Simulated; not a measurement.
# TaNO: field gradients as cell or settings change, part 2 of 4

More tests of how the quadrupolar parameters of TaNO respond to changes of cell, atoms or settings. The cell is a COD entry. Its positions were relaxed in an earlier run. Planned: z stretched by -2 %, ions relaxed; z stretched by -1 %, ions relaxed; z stretched by +1 %, ions relaxed; z stretched by +2 %, ions relaxed.

DFT, PBE, plane-wave PAW, default files, scalar-relativistic, frozen cores. Earlier steps stand in the parts before.

### 3 Z stretched by -1 %, ions relaxed

input.yaml reads:

```yaml
crystal:
  lattice:
    - [4.99, 0.0, 0.0]
    - [0.0, 5.05, 0.0]
    - [-0.88509, 0.0, 5.0728788]
  atoms:
    - { symbol: Ta, position: [0.293758756, 0.0456425016, 0.2158613299] }
    - { symbol: Ta, position: [0.706241244, 0.5456425016, 0.2841386701] }
    - { symbol: Ta, position: [0.706241244, 0.9543574984, 0.7841386701] }
    - { symbol: Ta, position: [0.293758756, 0.4543574984, 0.7158613299] }
    - { symbol: "N", position: [0.4428338378, 0.755899355, 0.4797965657] }
    - { symbol: "N", position: [0.5571661622, 0.255899355, 0.0202034343] }
    - { symbol: "N", position: [0.5571661622, 0.244100645, 0.5202034343] }
    - { symbol: "N", position: [0.4428338378, 0.744100645, 0.9797965657] }
    - { symbol: O, position: [0.0620946159, 0.3258170248, 0.3467165516] }
    - { symbol: O, position: [0.9379053841, 0.8258170248, 0.1532834484] }
    - { symbol: O, position: [0.9379053841, 0.6741829752, 0.6532834484] }
    - { symbol: O, position: [0.0620946159, 0.1741829752, 0.8467165516] }
kpoints:
  mp_grid: { grid: [6, 6, 6] }
scf:
  occupations: { method: fermi_dirac, width: 0.02 }
hamiltonian:
  xc: pbe
  pseudopotentials: { kind: paw, frozen_core: stored }
output:
  forces: true
  stress: true
  populations: true
  efg: { quadrupole_moments_barn: { Ta: 3.17, "N": 0.02044, O: -0.02558 } }
relax:
  f_tol: 0.02
  max_steps: 60
```

The run is started by

```bash
$ dft run input.yaml --threads 4 --pin off --max-ram 8192MiB --backend cpu --events-out ev --progress --plain --runs-dir out
```

Log:

```text
Warning: output.stress: scf.convergence.dr2_threshold = 1e-7 eV (the SCF's general default) is looser than the 1.2e-9 eV advised for a printed stress (1e-10 eV for each atom of the cell: 12). What an SCF threshold leaves in a stress goes as its square root, and in the free energy as the threshold itself, and one threshold admits the most on a small cell: of the crystals measured, under no hybrid functional and no lock of the moments, on runs that ended without the residual-converged pass, on stresses that held no estimate of that error, the worst erred by over 100 MPa in a component at 1e-7 eV an atom and by under 5 at 1e-10. Every solve of this run answers to scf.convergence.dr2_threshold, and the tensor of one is reported: a single SCF on the reported geometry and on this run's grids (its basis.xc_grid and basis.ecutrho_ratio typed), with scf.convergence.dr2_threshold at 1.2e-9 eV or tighter, prints it and tightens no other solve. Else set scf.convergence.dr2_threshold to 1.2e-9 eV or tighter. The threshold is an SCF's pass mark: one that does not reach it within its budget of iterations ends unconverged, or closes short of it on a stop that the run arms, and scf.convergence.dr2_threshold's page says what that costs each kind of run
Warning: RAYON_NUM_THREADS=4 ignored (pool sized by the plan → 4); use --threads N
Ta: output.efg is read without spin–orbit coupling, which moves field gradients at and beside such atoms by some per cent and up to a factor of two; PAW files take it under magnetization.noncollinear and magnetization.spin_orbit
Engine: dft, x86_64-unknown-linux-gnu
Pseudopotentials: kind: paw
Pseudopotential: Ta, paw, valence charge 13, recommended cutoff 420 eV (normal), Ta.paw
Pseudopotential: N, paw, valence charge 5, recommended cutoff 420 eV (normal), N.paw
Pseudopotential: O, paw, valence charge 6, recommended cutoff 420 eV (normal), O.paw
Functional definition: PBE
  parameter kappa = 0.804
  parameter beta = 0.06672455060314922
  exchange = pbe_x(kappa = kappa, mu = beta*pi^2/3)
  correlation = pbe_c(beta = beta)
Crystal: 12 atoms, lattice volume = 127.834 Å³
Basis set: ecut = 420 eV, 2499 PW (Γ), exchange–correlation on 72×72×72 points (8 copies of the dense FFT grid, shifted against one another)
Bands: 60, of which v1, the nominal top of the filled ones, is band 48 counted from 1 (47 counted from 0)
Symmetry: 4 space group operations
Space group: P21/c (ITA 14), of the structure as read, at distance tolerance 5.0e-5 Å
k-points: 80 of 216
Non-local potential: Ta, projectors of the file, l = 0: 3, l = 1: 2, l = 2: 2, l = 3: 1
Non-local potential: N, projectors of the file, l = 0: 2, l = 1: 2, l = 2: 1
Non-local potential: O, projectors of the file, l = 0: 2, l = 1: 2, l = 2: 1
PAW form: soft (Blöchl's): semilocal exchange-correlation on the pseudo side does not see the compensation charge
PAW one-centre angular grid: Ta, 590 points (default); XC on 64 Gauss nodes
PAW one-centre angular grid: N, 110 points (default); XC on 64 Gauss nodes
PAW one-centre angular grid: O, 110 points (default); XC on 64 Gauss nodes
Initial density: superposition of atomic densities (neutral atoms: chi_scale 0, normalization atom), corrected by the library's trained network
Initial wavefunctions: pseudopotential atomic-orbital guess
Functional: x = pbe(κ = 0.804, μ = 0.2195149727645171), c = pbe(β = 0.06672455060314922)
SCF iter   1: F=—  HF=-43547.759015 eV  |F-HF|=—  |Δ(HF+E_count)|=         —  Δρ=4.35e-3  dr2=7.38e-3  ethr=1.77e-3  ⟨swp⟩=6.4  Hψ=18301  notcnv=0  defer=48
preconditioner: auto → Resta (q_TF=auto, 2.601 Å⁻¹)  ε∞=7.0  [insulator: Δε(μ)=1.946 eV  Ē_g=10.739 eV  σ=0.020 eV  W_gap=1.00  n_scr=34 (ndim 8)  ℏωp=26.3 eV  f_vac=0.013  D(μ)=0.00/eV (n_scr^D=0)  ε∞_Penn≈7.0]
SCF iter   2: F=—  HF=-43547.764977 eV  |F-HF|=—  |Δ(HF+E_count)|=   5.96e-3  Δρ=2.38e-3  dr2=1.89e-3  ethr=7.68e-6  ⟨swp⟩=2.0  Hψ=9586  notcnv=0  defer=453
SCF iter   3: F=—  HF=-43547.768178 eV  |F-HF|=—  |Δ(HF+E_count)|=   3.20e-3  Δρ=9.87e-4  dr2=6.49e-4  ethr=1.97e-6  ⟨swp⟩=2.0  Hψ=7160  notcnv=0  defer=453
SCF iter   4: F=—  HF=-43547.768551 eV  |F-HF|=—  |Δ(HF+E_count)|=   3.73e-4  Δρ=1.46e-4  dr2=1.91e-5  ethr=6.76e-7  ⟨swp⟩=2.0  Hψ=6826  notcnv=0  defer=453
iter 5 did not close the SCF: its close was put off for the readings that it lacked (scf_convergence_deferred on its scf_iter line)
SCF iter   5: F=-43547.768562 eV  HF=-43547.768564 eV  |F-HF|=1.59e-6  |Δ(HF+E_count)|=   1.21e-5  Δρ=5.29e-5  dr2=3.00e-6  ethr=1.99e-8  ⟨swp⟩=2.0  Hψ=6907  notcnv=0  defer=453
SCF iter   6: F=-43547.768563 eV  HF=-43547.768564 eV  |F-HF|=1.62e-7  |Δ(HF+E_count)|=   9.29e-8  Δρ=1.60e-5  dr2=3.31e-7  ethr=3.13e-9  ⟨swp⟩=2.0  Hψ=15156  notcnv=0
SCF 1 converged in 6 iterations: F = -43547.768563 eV  dr2 = 3.31e-7
relax step   1: F+E_penalty+E_count = -43547.76856344 eV  Δ(F+E_penalty+E_count) = +0.000e0 eV  max|allowed force component| = 5.105e-2 eV/Å  Δτ_max = 0.0000 Å  (6 SCF iters, dr2 threshold 1.00e-5 eV, accepted)
Initial density: handed on by an earlier stage of this run
Initial wavefunctions: those handed on with the density
iter 1 solved again at ethr=3.93e-7 eV; its pass at ethr=3.10e-3 eV (dr2=3.77e-4 eV) is discarded
SCF iter   1: F=—  HF=-43547.770078 eV  |F-HF|=—  |Δ(HF+E_count)|=         —  Δρ=7.14e-4  dr2=4.05e-4  ethr=3.93e-7  ⟨swp⟩=2.0  Hψ=13650  notcnv=0  defer=451
preconditioner: auto → Resta (q_TF=auto, 2.601 Å⁻¹)  ε∞=7.0  [insulator: Δε(μ)=1.942 eV  Ē_g=10.746 eV  σ=0.020 eV  W_gap=1.00  n_scr=34 (ndim 8)  ℏωp=26.3 eV  f_vac=0.012  D(μ)=0.00/eV (n_scr^D=0)  ε∞_Penn≈7.0]
SCF iter   2: F=—  HF=-43547.770026 eV  |F-HF|=—  |Δ(HF+E_count)|=   5.21e-5  Δρ=3.94e-4  dr2=1.32e-4  ethr=3.93e-7  ⟨swp⟩=2.1  Hψ=6493  notcnv=0  defer=451
SCF iter   3: F=—  HF=-43547.770013 eV  |F-HF|=—  |Δ(HF+E_count)|=   1.32e-5  Δρ=1.44e-4  dr2=2.40e-5  ethr=1.37e-7  ⟨swp⟩=2.0  Hψ=6556  notcnv=0  defer=451
SCF iter   4: F=—  HF=-43547.770121 eV  |F-HF|=—  |Δ(HF+E_count)|=   1.08e-4  Δρ=3.38e-5  dr2=9.98e-7  ethr=2.50e-8  ⟨swp⟩=2.0  Hψ=6805  notcnv=0  defer=451
SCF iter   5: F=—  HF=-43547.770122 eV  |F-HF|=—  |Δ(HF+E_count)|=   3.35e-7  Δρ=1.43e-5  dr2=2.53e-7  ethr=1.04e-9  ⟨swp⟩=2.0  Hψ=6904  notcnv=0  defer=451
SCF iter   6: F=-43547.770122 eV  HF=-43547.770122 eV  |F-HF|=8.82e-9  |Δ(HF+E_count)|=   2.36e-8  Δρ=4.24e-6  dr2=1.71e-8  ethr=1.04e-10  ⟨swp⟩=5.0  Hψ=16008  notcnv=0
SCF 2 converged in 6 iterations: F = -43547.770122 eV  dr2 = 1.71e-8
relax step   2: F+E_penalty+E_count = -43547.77012166 eV  Δ(F+E_penalty+E_count) = -1.558e-3 eV  max|allowed force component| = 3.228e-2 eV/Å  Δτ_max = 0.0082 Å  (6 SCF iters, accepted)
SCF iter   1: F=—  HF=-43547.770880 eV  |F-HF|=—  |Δ(HF+E_count)|=         —  Δρ=7.81e-4  dr2=4.26e-4  ethr=5.87e-6  ⟨swp⟩=2.2  Hψ=9249  notcnv=0  defer=451
preconditioner: auto → Resta (q_TF=auto, 2.601 Å⁻¹)  ε∞=7.0  [insulator: Δε(μ)=1.938 eV  Ē_g=10.745 eV  σ=0.020 eV  W_gap=1.00  n_scr=34 (ndim 8)  ℏωp=26.3 eV  f_vac=0.012  D(μ)=0.00/eV (n_scr^D=0)  ε∞_Penn≈7.0]
SCF iter   2: F=—  HF=-43547.770843 eV  |F-HF|=—  |Δ(HF+E_count)|=   3.66e-5  Δρ=4.41e-4  dr2=1.50e-4  ethr=4.44e-7  ⟨swp⟩=1.3  Hψ=5550  notcnv=0  defer=451
SCF iter   3: F=—  HF=-43547.770836 eV  |F-HF|=—  |Δ(HF+E_count)|=   7.27e-6  Δρ=1.13e-4  dr2=1.29e-5  ethr=1.56e-7  ⟨swp⟩=2.0  Hψ=6567  notcnv=0  defer=451
SCF iter   4: F=—  HF=-43547.770910 eV  |F-HF|=—  |Δ(HF+E_count)|=   7.39e-5  Δρ=3.72e-5  dr2=1.16e-6  ethr=1.35e-8  ⟨swp⟩=2.0  Hψ=6905  notcnv=0  defer=451
SCF iter   5: F=-43547.770910 eV  HF=-43547.770910 eV  |F-HF|=4.73e-8  |Δ(HF+E_count)|=   3.62e-7  Δρ=8.13e-6  dr2=7.87e-8  ethr=1.04e-10  ⟨swp⟩=3.1  Hψ=18735  notcnv=0
SCF 3 converged in 5 iterations: F = -43547.770910 eV  dr2 = 7.87e-8
relax step   3: F+E_penalty+E_count = -43547.77091048 eV  Δ(F+E_penalty+E_count) = -7.888e-4 eV  max|allowed force component| = 2.998e-2 eV/Å  Δτ_max = 0.0103 Å  (5 SCF iters, accepted)
SCF iter   1: F=—  HF=-43547.771141 eV  |F-HF|=—  |Δ(HF+E_count)|=         —  Δρ=4.05e-4  dr2=1.33e-4  ethr=6.05e-7  ⟨swp⟩=3.2  Hψ=12782  notcnv=0  defer=451
preconditioner: auto → Resta (q_TF=auto, 2.601 Å⁻¹)  ε∞=7.0  [insulator: Δε(μ)=1.941 eV  Ē_g=10.742 eV  σ=0.020 eV  W_gap=1.00  n_scr=34 (ndim 8)  ℏωp=26.3 eV  f_vac=0.012  D(μ)=0.00/eV (n_scr^D=0)  ε∞_Penn≈7.0]
SCF iter   2: F=—  HF=-43547.771120 eV  |F-HF|=—  |Δ(HF+E_count)|=   2.07e-5  Δρ=2.25e-4  dr2=4.21e-5  ethr=1.38e-7  ⟨swp⟩=1.0  Hψ=5520  notcnv=0  defer=451
SCF iter   3: F=—  HF=-43547.771174 eV  |F-HF|=—  |Δ(HF+E_count)|=   5.34e-5  Δρ=7.24e-5  dr2=6.07e-6  ethr=4.38e-8  ⟨swp⟩=2.0  Hψ=6554  notcnv=0  defer=451
SCF iter   4: F=—  HF=-43547.771173 eV  |F-HF|=—  |Δ(HF+E_count)|=   9.43e-7  Δρ=1.76e-5  dr2=2.60e-7  ethr=6.33e-9  ⟨swp⟩=2.0  Hψ=6589  notcnv=0  defer=451
SCF iter   5: F=-43547.771173 eV  HF=-43547.771173 eV  |F-HF|=1.10e-8  |Δ(HF+E_count)|=   9.67e-8  Δρ=4.08e-6  dr2=2.32e-8  ethr=1.04e-10  ⟨swp⟩=4.1  Hψ=15365  notcnv=0
SCF 4 converged in 5 iterations: F = -43547.771173 eV  dr2 = 2.32e-8
relax step   4: F+E_penalty+E_count = -43547.77117274 eV  Δ(F+E_penalty+E_count) = -2.623e-4 eV  max|allowed force component| = 1.301e-2 eV/Å  Δτ_max = 0.0033 Å  (5 SCF iters, accepted)
NSCF: frozen V_eff on 80 k-points
the band table was solved once a step of the walk had ended and its energy, with any forces and stress, was formed, with the checks that follow a solve (22852 applications of the Hamiltonian). They found nothing against the state; the energy, forces and stress were not computed again (output.eigenvalues in the input reference)
SCF converged after 5 iterations
Free energy (F): -43547.771173 eV
Harris-Foulkes:  -43547.771173 eV  (|F-HF|=1.10e-8)
Internal energy: -43547.771173 eV  (E = F + TS)
E sigma→0 (E₀):  -43547.771173 eV
Fermi energy:    14.542602 eV
--- Per-component energies (eV) ---
  E_band       = -474.988457
  E_kinetic    = 2689.889210
  E_local      = -4517.655421  (includes V_loc(G=0)·N_el)
  E_nonlocal   = 430.979404
  E_hartree    = 1547.523800
  E_xc         = -1411.396620
  E_vxc        = -1501.179317  (∫ρ·V_xc dr)
  E_paw        = -34728.529047  (= ΣΔE_a)
  E_vpaw       = -672.079387  (= ΣTr[D̂ρ^β])
  E_aug_tail   = 0.011010  (compensation charges beyond the density's cutoff)
  E_ewald      = -7558.593509
  E_smearing   = -0.000000  (= −TS)
  E_closure    = 0.000000  (closes the sum)
  Σ components = -43547.771173   (vs F -43547.771173, Δ=0.00e0)
--- Forces (eV/Å), atoms counted from 1 ---
  atom   1  Ta    -0.00823889    -0.00619028    -0.00095209
  atom   2  Ta     0.00823889    -0.00619028     0.00095209
  atom   3  Ta     0.00823889     0.00619028     0.00095209
  atom   4  Ta    -0.00823889     0.00619028    -0.00095209
  atom   5  N     -0.00853981     0.01301127     0.00752107
  atom   6  N      0.00853981     0.01301127    -0.00752107
  atom   7  N      0.00853981    -0.01301127    -0.00752107
  atom   8  N     -0.00853981    -0.01301127     0.00752107
  atom   9  O      0.00366052     0.00175484     0.00376573
  atom  10  O     -0.00366052     0.00175484    -0.00376573
  atom  11  O     -0.00366052    -0.00175484    -0.00376573
  atom  12  O      0.00366052    -0.00175484     0.00376573
  max |Σ_I F_I| component: 3.47e-18 eV/Å
--- Stress (GPa, compression-positive) ---
        4.138988       0.000000      -0.169783
        0.000000       4.578700       0.000000
       -0.169783       0.000000       7.863642
  P = ⅓ Tr σ = 5.5271 GPa (55.271 kbar)
--- PAW observables at the nuclei: V_zz in 10²¹ V/m², potentials from the cell's mean, atoms counted from 1 ---
  atom   1  Ta V_zz =   -12.482183   η = 0.8876   by run symmetry: allowed   C_q = -956.7625 MHz
            electrostatic potential = -14493.118485 V   contact ρ = none
  atom   2  Ta V_zz =   -12.482183   η = 0.8876   by run symmetry: allowed   C_q = -956.7625 MHz
            electrostatic potential = -14493.118485 V   contact ρ = none
  atom   3  Ta V_zz =   -12.482183   η = 0.8876   by run symmetry: allowed   C_q = -956.7625 MHz
            electrostatic potential = -14493.118485 V   contact ρ = none
  atom   4  Ta V_zz =   -12.482183   η = 0.8876   by run symmetry: allowed   C_q = -956.7625 MHz
            electrostatic potential = -14493.118485 V   contact ρ = none
  atom   5  N  V_zz =    +1.151665   η = 0.6053   by run symmetry: allowed   C_q = +0.5692 MHz
            electrostatic potential = -524.411321 V   contact ρ = none
  atom   6  N  V_zz =    +1.151665   η = 0.6053   by run symmetry: allowed   C_q = +0.5692 MHz
            electrostatic potential = -524.411321 V   contact ρ = none
  atom   7  N  V_zz =    +1.151665   η = 0.6053   by run symmetry: allowed   C_q = +0.5692 MHz
            electrostatic potential = -524.411321 V   contact ρ = none
  atom   8  N  V_zz =    +1.151665   η = 0.6053   by run symmetry: allowed   C_q = +0.5692 MHz
            electrostatic potential = -524.411321 V   contact ρ = none
  atom   9  O  V_zz =    -3.003950   η = 0.8872   by run symmetry: allowed   C_q = +1.8580 MHz
            electrostatic potential = -631.917388 V   contact ρ = none
  atom  10  O  V_zz =    -3.003950   η = 0.8872   by run symmetry: allowed   C_q = +1.8580 MHz
            electrostatic potential = -631.917388 V   contact ρ = none
  atom  11  O  V_zz =    -3.003950   η = 0.8872   by run symmetry: allowed   C_q = +1.8580 MHz
            electrostatic potential = -631.917388 V   contact ρ = none
  atom  12  O  V_zz =    -3.003950   η = 0.8872   by run symmetry: allowed   C_q = +1.8580 MHz
            electrostatic potential = -631.917388 V   contact ρ = none
--- Band table (eV; the first three rows and the last of 80) ---
  k-point 0: bands = ["-54.3469", "-54.3256", "-54.3253", "-54.3232", "-21.1232", "-21.0894", "-21.0727", "-20.9343", "-20.9272", "-20.8499", "-20.8367", "-20.7984", "-20.7913", "-20.7754", "-20.7005", "-20.6838", "-4.9960", "-3.9357", "-3.8830", "-3.8723", "-0.5053", "0.5556", "0.5984", "0.7753", "6.7395", "6.8323", "7.7166", "7.7232", "7.9221", "8.0746", "8.7892", "9.1561", "9.3301", "9.5935", "9.9107", "9.9955", "10.6956", "10.9132", "11.1200", "11.3403", "12.0979", "12.1570", "12.4705", "12.5428", "12.7314", "12.8238", "13.1919", "13.5353", "15.7113", "16.3244", "16.6513", "16.7464", "17.3641", "17.7747", "18.1484", "18.3310", "18.6091", "19.0922", "19.8449", "20.1216"]
  k-point 1: bands = ["-54.3455", "-54.3273", "-54.3249", "-54.3233", "-21.1098", "-21.0702", "-21.0689", "-20.9694", "-20.9089", "-20.8607", "-20.8327", "-20.8065", "-20.7886", "-20.7625", "-20.7042", "-20.7035", "-4.9165", "-4.0097", "-3.9203", "-3.8038", "-0.4826", "0.4098", "0.6058", "0.7645", "6.8403", "6.9798", "7.7742", "7.8192", "8.0837", "8.2305", "8.7360", "9.0912", "9.1211", "9.6876", "9.9552", "10.0465", "10.5963", "10.7667", "11.1406", "11.4409", "11.8004", "12.0079", "12.3739", "12.3932", "12.3956", "12.8947", "13.2487", "13.3885", "15.9340", "16.3126", "16.5675", "17.0597", "17.3846", "17.8726", "18.2081", "18.2454", "18.8318", "19.1065", "20.0644", "20.0821"]
  k-point 2: bands = ["-54.3417", "-54.3312", "-54.3245", "-54.3236", "-21.0741", "-21.0599", "-21.0355", "-20.9799", "-20.9491", "-20.8427", "-20.8406", "-20.8202", "-20.7813", "-20.7678", "-20.7294", "-20.7116", "-4.7075", "-4.1994", "-3.8784", "-3.7904", "-0.3954", "0.0953", "0.6295", "0.7226", "7.1522", "7.3796", "7.8116", "7.8874", "8.3193", "8.5492", "8.7598", "8.9138", "8.9184", "9.9438", "9.9646", "10.1640", "10.4570", "10.6259", "10.9904", "11.2173", "11.4614", "11.4702", "11.9070", "12.1093", "12.4209", "12.6722", "13.3519", "13.3679", "16.1831", "16.4726", "16.5226", "17.0703", "17.7852", "18.0417", "18.2647", "18.2750", "19.1617", "19.1977", "19.9345", "20.1640"]
  k-point 79: bands = ["-54.3318", "-54.3318", "-54.3286", "-54.3286", "-21.1006", "-21.1006", "-21.0956", "-21.0956", "-20.8358", "-20.8358", "-20.7685", "-20.7685", "-20.7621", "-20.7621", "-20.7341", "-20.7341", "-4.3264", "-4.3264", "-3.9362", "-3.9362", "0.1652", "0.1652", "0.1947", "0.1947", "7.7472", "7.7472", "8.3048", "8.3048", "8.3857", "8.3857", "9.1154", "9.1154", "9.7148", "9.7148", "10.0840", "10.0840", "10.4603", "10.4603", "10.8677", "10.8677", "11.4689", "11.4689", "11.8509", "11.8509", "11.9681", "11.9681", "12.5868", "12.5868", "16.1551", "16.1551", "16.4934", "16.4934", "17.3982", "17.3982", "17.7294", "17.7294", "19.1998", "19.1998", "19.6637", "19.6637"]
--- Relaxed structure (4 steps of the walk, 4 accepted, 0 SCFs on fresh bases) ---
  F+E_penalty+E_count = -43547.77117274 eV   max|allowed force component| = 1.301e-2 eV/Å
  atoms:
    - { symbol: Ta, position: [0.2937767527667889, 0.045643789785457065, 0.21554608700218325] }
    - { symbol: Ta, position: [0.7062232472332112, 0.5456437897854571, 0.2844539129978168] }
    - { symbol: Ta, position: [0.7062232472332112, 0.9543562102145429, 0.7844539129978167] }
    - { symbol: Ta, position: [0.29377675276678894, 0.45435621021454287, 0.7155460870021833] }
    - { symbol: N, position: [0.44224775595312216, 0.7558008468610308, 0.4808947532783233] }
    - { symbol: N, position: [0.5577522440468778, 0.25580084686103066, 0.019105246721676707] }
    - { symbol: N, position: [0.5577522440468778, 0.2441991531389693, 0.5191052467216767] }
    - { symbol: N, position: [0.44224775595312216, 0.7441991531389693, 0.9808947532783233] }
    - { symbol: O, position: [0.06297216008785855, 0.32840238807457944, 0.3436719379034075] }
    - { symbol: O, position: [0.9370278399121414, 0.8284023880745794, 0.15632806209659256] }
    - { symbol: O, position: [0.9370278399121414, 0.6715976119254206, 0.6563280620965926] }
    - { symbol: O, position: [0.0629721600878585, 0.17159761192542058, 0.8436719379034074] }
--- Löwdin populations: 12 sites ---
  site symbol       q [e]
     0     Ta     11.4743
     1     Ta     11.4743
     2     Ta     11.4743
     3     Ta     11.4743
     4      N      5.7616
     5      N      5.7616
     6      N      5.7616
     7      N      5.7616
     8      O      6.6608
     9      O      6.6608
    10      O      6.6608
    11      O      6.6608
  spilling = 0.004305 (of n_electrons = 96.000000)
```

Wall time 16 s (4 threads of Intel Xeon 6975P-C (Granite Rapids), shared host); peak memory 0.92 GiB.

Step by step:

| step | energy change (eV) | largest force component (eV/Å) |
| --- | --- | --- |
| 1 | 0.0000 | 0.051 |
| 2 | -0.0016 | 0.032 |
| 3 | -0.0023 | 0.030 |
| 4 | -0.0026 | 0.013 |

Atom 11 and its like (O) moved farthest, 0.021 Å; the mean move was 0.010 Å.

The run ends with gap on the mesh 1.94 eV, largest force 0.017 eV/Å, pressure 5.5 GPa.

Beside the values of step 2 (V_zz in 10²¹ V/m²):

| site | atoms | V_zz, step 2 | V_zz, step 3 | η, step 2 | η, step 3 |
| --- | --- | --- | --- | --- | --- |
| Ta | 1, 2, 3, … | 13.20 | -12.48 | 0.98 | 0.89 |
| N | 5, 6, 7, … | 1.15 | 1.15 | 0.77 | 0.61 |
| O | 9, 10, 11, … | -2.98 | -3.00 | 0.89 | 0.89 |

The sizes of the gradients above 0.15 moved by 1.0 % in the median, 5 % at the site that moves most (small gradients counted from 0.15; Ta, 13.20 to -12.48), with a change of sign at Ta (η is near 1 before and after, so this only swaps two nearly equal components). With rigid cores the core electrons don't respond to the crystal's field.

(Part 2 of 4 ends here.)
